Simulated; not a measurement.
# C₂H₈B₂: inputs that go wrong

4 inputs were typed for C₂H₈B₂. Each is run as it stands; the log then has to tell whether the result can be used.

The runs use an electronic-structure code, Gaussian basis; the settings change from run to run.

## 1. The relaxed structure

The structure was relaxed beforehand with PBE0-D4 in a triple-zeta def2 set.

SMILES `BCBC`, 12 atoms, charge 0, spin multiplicity 1.

Atoms are counted from 1 here; the program's logs count them from 0.

Bond lengths: B1–C2 1.548 Å, B1–H5 1.198 Å, B1–H6 1.197 Å, C2–B3 1.568 Å, C2–H7 1.090 Å, C2–H8 1.100 Å, B3–C4 1.557 Å, B3–H9 1.202 Å, C4–H10 1.092 Å, C4–H11 1.097 Å, C4–H12 1.098 Å. Angles: C2–B1–H5 120.1°, C2–B1–H6 121.5°, H5–B1–H6 118.4°, B1–C2–B3 107.0°, B1–C2–H7 113.5°, B1–C2–H8 106.3°, B3–C2–H7 112.7°, B3–C2–H8 104.6°, H7–C2–H8 112.1°, C2–B3–C4 123.0°, C2–B3–H9 118.7°, C4–B3–H9 118.3°, B3–C4–H10 115.5°, B3–C4–H11 109.3°, B3–C4–H12 109.7°, H10–C4–H11 108.7°, H10–C4–H12 108.6°, H11–C4–H12 104.4°.

## 2. Try 1

The input, in.yaml:

```yaml
crystal:
  periodic: [false, false, false]
  atoms:
    - {symbol: B, position_ang: [-0.725097, 1.603191, -0.240168]}
    - {symbol: C, position_ang: [-1.041384, 0.268468, 0.477684]}
    - {symbol: B, position_ang: [0.321935, -0.479840, 0.677109]}
    - {symbol: C, position_ang: [1.091585, -1.165279, -0.489872]}
    - {symbol: H, position_ang: [-0.378088, 1.600596, -1.387082]}
    - {symbol: H, position_ang: [-0.782914, 2.651345, 0.335773]}
    - {symbol: H, position_ang: [-1.590251, 0.396606, 1.410463]}
    - {symbol: H, position_ang: [-1.593852, -0.348652, -0.246729]}
    - {symbol: H, position_ang: [0.805183, -0.513953, 1.777053]}
    - {symbol: H, position_ang: [0.618158, -1.093272, -1.470916]}
    - {symbol: H, position_ang: [1.246478, -2.224863, -0.250271]}
    - {symbol: H, position_ang: [2.105047, -0.749748, -0.558941]}
basis:
  gaussian: {orbitals: aug-cc-pVTZ, point_charges: [{charge: -1.00, position_ang: [5.807, 0.869, 0.405]}]}
magnetization: {spin_polarized: true, initial_magnetization: 0}
hamiltonian: {xc: {name: wB97M-V}}
accuracy: high
output: {forces: true}
```

On the command line:

```bash
$ dft run in.yaml --threads 2 --pin off --events-out ev --progress --plain --max-ram 4352MiB
```

Output:

```text
Functional definition: wB97M-V
  name "wB97M-V"
  cite "Mardirossian & Head-Gordon, J. Chem. Phys. 144, 214110 (2016) doi:10.1063/1.4952647"
  cite "Becke, J. Chem. Phys. 107, 8554 (1997) doi:10.1063/1.475007"
  cite "Vydrov & Van Voorhis, J. Chem. Phys. 133, 244103 (2010) doi:10.1063/1.3521275"
  # Of w^i u^j: cxij and so on, Table III.
  parameter omega = 0.3/bohr
  parameter cx = 0.15
  parameter cx01 = 1.007
  parameter cx10 = 0.259
  parameter css00 = 0.443
  parameter css04 = -1.437
  parameter css10 = -4.535
  parameter css20 = -3.390
  parameter css43 = 4.278
  parameter cos00 = 1.000
  parameter cos10 = 1.358
  parameter cos20 = 2.924
  parameter cos21 = -8.812
  parameter cos60 = -1.390
  parameter cos61 = 9.142
  parameter b = 6.0
  parameter c = 0.01
  gx(w, u) = 1 - cx + cx01*u + cx10*w
  gss(w, u) = css00 + css04*u^4 + css10*w + css20*w^2 + css43*w^4*u^3
  gos(w, u) = cos00 + cos10*w + (cos20 + cos21*u)*w^2 + (cos60 + cos61*u)*w^6
  exchange = spin_sum(e_x_unif_sr(omega)*gx(b97_w, b97_u_x)) + cx*exact_x_sr(omega) + exact_x_lr(omega)
  correlation = spin_sum(e_c_pw_mod_same_spin*gss(b97_w, b97_u_same))
      + integral(e_c_pw_mod_opposite_spin*gos(b97_w_opposite, b97_u_opposite)) + vv10(b, c)
Error: with its integrals the run needs 5.15 GiB of memory, and 4.25 GiB are given
refused for memory
```

It took 0.2 s on 2 threads of Arm Neoverse V1, shared host.

What is wrong: The run ended at the input check. The line that matters: «with its integrals the run needs 5.15 GiB of memory, and 4.25 GiB are given» The run needs more memory than it was given. It asks for 5.15 GiB, and 4.25 GiB are there. 

## 3. Try 2

The input, in.yaml:

```yaml
crystal:
  periodic: [false, false, false]
  atoms:
    - {symbol: B, position_ang: [-0.725097, 1.603191, -0.240168]}
    - {symbol: C, position_ang: [-1.041384, 0.268468, 0.477684]}
    - {symbol: B, position_ang: [0.321935, -0.479840, 0.677109]}
    - {symbol: C, position_ang: [1.091585, -1.165279, -0.489872]}
    - {symbol: H, position_ang: [-0.378088, 1.600596, -1.387082]}
    - {symbol: H, position_ang: [-0.782914, 2.651345, 0.335773]}
    - {symbol: H, position_ang: [-1.590251, 0.396606, 1.410463]}
    - {symbol: H, position_ang: [-1.593852, -0.348652, -0.246729]}
    - {symbol: H, position_ang: [0.805183, -0.513953, 1.777053]}
    - {symbol: H, position_ang: [0.618158, -1.093272, -1.470916]}
    - {symbol: H, position_ang: [1.246478, -2.224863, -0.250271]}
    - {symbol: H, position_ang: [2.105047, -0.749748, -0.558941]}
basis:
  gaussian: {orbitals: pcseg-2}
hamiltonian: {xc: {name: M06-2X}}
```

Same command.

Output:

```text
Error: YAML parse error: error: line 18 column 19: hamiltonian.xc: no functional is named "M06-2X"; the names, which are not case-sensitive, are SVWN5, SPW92, PBE, PBE0, PBEsol, revPBE, revPBE0, RPBE, rPW86-PBE, HSE06, wPBEh, LC-wPBE, HISS, HF, BLYP, B3LYP, B3LYP5, BHLYP, CAM-B3LYP, r2SCAN, r2SCANh, r2SCAN0, r2SCAN50, B97, wB97, wB97X, wB97X-V, B97M-V, wB97M-V, B2PLYP, B2GP-PLYP, PBE0-DH, PBE-QIDH
  --> <input>:18:19
   |
16 | basis:
17 |   gaussian: {orbitals: pcseg-2}
18 | hamiltonian: {xc: {name: M06-2X}}
   |                   ^ hamiltonian.xc: no functional is named "M06-2X"; the names, which are not case-sensitive, are SVWN5, SPW92, PBE, PBE0, PBEsol, revPBE, revPBE0, RPBE, rPW86-PBE, HSE06, wPBEh, LC-wPBE, HISS, HF, BLYP, B3LYP, B3LYP5, BHLYP, CAM-B3LYP, r2SCAN, r2SCANh, r2SCAN0, r2SCAN50, B97, wB97, wB97X, wB97X-V, B97M-V, wB97M-V, B2PLYP, B2GP-PLYP, PBE0-DH, PBE-QIDH
```

Wall time 0.05 s (2 threads of Arm Neoverse V1, shared host).

What is wrong: The program refused the input. The method's name isn't one that the program takes here. Cure: name a functional that the program knows.

## 4. Try 3

The input, in.yaml:

```yaml
crystal:
  periodic: [false, false, false]
  atoms:
    - {symbol: B, position_ang: [-0.507568, 1.122234, -0.144101]}
    - {symbol: C, position_ang: [-0.624830, 0.161081, 0.334379]}
    - {symbol: B, position_ang: [0.225354, -0.335888, 0.406266]}
    - {symbol: C, position_ang: [0.654951, -0.699167, -0.293923]}
    - {symbol: H, position_ang: [-0.264661, 0.960358, -0.832249]}
    - {symbol: H, position_ang: [-0.469748, 1.855941, 0.235041]}
    - {symbol: H, position_ang: [-1.113175, 0.277624, 0.846278]}
    - {symbol: H, position_ang: [-0.956311, -0.209191, -0.172711]}
    - {symbol: H, position_ang: [0.483110, -0.308372, 1.243937]}
    - {symbol: H, position_ang: [0.370895, -0.655963, -1.029641]}
    - {symbol: H, position_ang: [0.872535, -1.334918, -0.175190]}
    - {symbol: H, position_ang: [1.473533, -0.449849, -0.335365]}
basis:
  gaussian: {orbitals: def2-TZVP}
hamiltonian: {xc: {name: PBE0}, dispersion: d3bjatm}
output: {forces: true}
```

Launched as before.

Output, shortened:

```text
Functional definition: PBE0
  name "PBE0"
  cite "Adamo & Barone, J. Chem. Phys. 110, 6158 (1999) doi:10.1063/1.478522"
  cite "Perdew, Burke & Ernzerhof, Phys. Rev. Lett. 77, 3865 (1996) doi:10.1103/PhysRevLett.77.3865"
  parent pbe
[...]
1050 factors; their error is unknown
[...]
mean field -3479.11732212 eV, -127.8552033574 hartree, gradient 1.3e-5 eV, S^2 0.000000; 0 other end points of the search recorded, 0 dependent functions left out
[...]
reference -3479.11735360 eV, -127.8552045144 hartree; 15, 15 occupied and 157, 157 virtual orbitals, 1050 factors
Total energy: -3479.32328453 eV, -127.8627723364 hartree
Atom 0 at    -0.507568     1.122234    -0.144101 Å, force    -6.319306    19.809720     4.593019 eV/Å
Atom 1 at    -0.624830     0.161081     0.334379 Å, force   -21.459534    14.549778    16.789083 eV/Å
Atom 2 at     0.225354    -0.335888     0.406266 Å, force    -1.844092    11.390938    68.085906 eV/Å
Atom 3 at     0.654951    -0.699167    -0.293923 Å, force    35.039456    -4.983038   -65.329720 eV/Å
Atom 4 at    -0.264661     0.960358    -0.832249 Å, force    12.041977    -4.143690   -35.281565 eV/Å
Atom 5 at    -0.469748     1.855941     0.235041 Å, force     0.333284    21.291149    10.325241 eV/Å
Atom 6 at    -1.113175     0.277624     0.846278 Å, force   -26.286163     5.950342    31.158274 eV/Å
Atom 7 at    -0.956311    -0.209191    -0.172711 Å, force   -19.783055   -21.561904   -30.484267 eV/Å
Atom 8 at     0.483110    -0.308372     1.243937 Å, force     6.741966    -0.301913    16.646030 eV/Å
Atom 9 at     0.370895    -0.655963    -1.029641 Å, force    -8.653590     0.992740   -23.806570 eV/Å
Atom 10 at     0.872535    -1.334918    -0.175190 Å, force    15.534064   -47.831750     8.468895 eV/Å
Atom 11 at     1.473533    -0.449849    -0.335365 Å, force    14.654994     4.837626    -1.164327 eV/Å
Dipole moment:    -0.049773    -0.278664    -0.089045 e Å
```

Wall time 3.9 s (2 threads of Arm Neoverse V1, shared host); peak memory 0.34 GiB.

**Diagnosis.** The run converged, but a converged run isn't a right one. The geometry is squeezed well below its size. The shortest distance is 0.68 Å (C4–H11), against 1.09 Å in the relaxed molecule. Its energy is no property of the relaxed molecule. Cure: use the relaxed coordinates.

## 5. Try 4

The input, in.yaml:

```yaml
crystal:
  periodic: [true, true, true]
  atoms:
    - {symbol: B, position_ang: [-0.725097, 1.603191, -0.240168]}
    - {symbol: C, position_ang: [-1.041384, 0.268468, 0.477684]}
    - {symbol: B, position_ang: [0.321935, -0.479840, 0.677109]}
    - {symbol: C, position_ang: [1.091585, -1.165279, -0.489872]}
    - {symbol: H, position_ang: [-0.378088, 1.600596, -1.387082]}
    - {symbol: H, position_ang: [-0.782914, 2.651345, 0.335773]}
    - {symbol: H, position_ang: [-1.590251, 0.396606, 1.410463]}
    - {symbol: H, position_ang: [-1.593852, -0.348652, -0.246729]}
    - {symbol: H, position_ang: [0.805183, -0.513953, 1.777053]}
    - {symbol: H, position_ang: [0.618158, -1.093272, -1.470916]}
    - {symbol: H, position_ang: [1.246478, -2.224863, -0.250271]}
    - {symbol: H, position_ang: [2.105047, -0.749748, -0.558941]}
basis:
  gaussian: {orbitals: cc-pVTZ-DK}
total_charge: 1
magnetization: {spin_polarized: true, initial_magnetization: 1}
hamiltonian: {xc: {name: PBE}, dispersion: d4}
scf: {lower_state_search: off}
output: {forces: true}
```

Same command.

Output:

```text
Error: YAML parse error: error: line 2 column 3: crystal: missing field `lattice` (a structure is typed as `lattice` and `atoms`, a molecule's as `atoms` in Å alone, or read from a run's directory, `checkpoint`)
 --> <input>:2:3
  |
1 | crystal:
2 |   periodic: [true, true, true]
  |   ^ crystal: missing field `lattice` (a structure is typed as `lattice` and `atoms`, a molecule's as `atoms` in Å alone, or read from a run's directory, `checkpoint`)
3 |   atoms:
4 |     - {symbol: B, position_ang: [-0.725097, 1.603191, -0.240168]}
  |
```

Wall time 0.05 s (2 threads of Arm Neoverse V1, shared host).

Diagnosis: Refused before any calculation. The molecule is marked periodic without a cell. It also asks for charge 1 and multiplicity 2, another species or state than the molecule above. Cure: set periodic to false, or give a lattice, and set charge and spin to those of the species named.

## 6. How the tries ended

```tsv
try	level	ended	cause	time
1	wB97M-V/aug-cc-pVTZ	refused	the run needs more memory than it was given	0.2 s
2	M06-2X/pcseg-2	refused	the method's name isn't one that the program takes here	0.05 s
3	PBE0/def2-TZVP	converged	the geometry is squeezed well below its size	3.9 s
4	PBE/cc-pVTZ-DK	refused	the molecule is marked periodic without a cell	0.05 s
```

3 refused, 1 converged. A refusal costs next to no computing time. The dangerous case is the input that converges on a wrong geometry, charge, spin, basis or grid: often only a look at the input shows it.
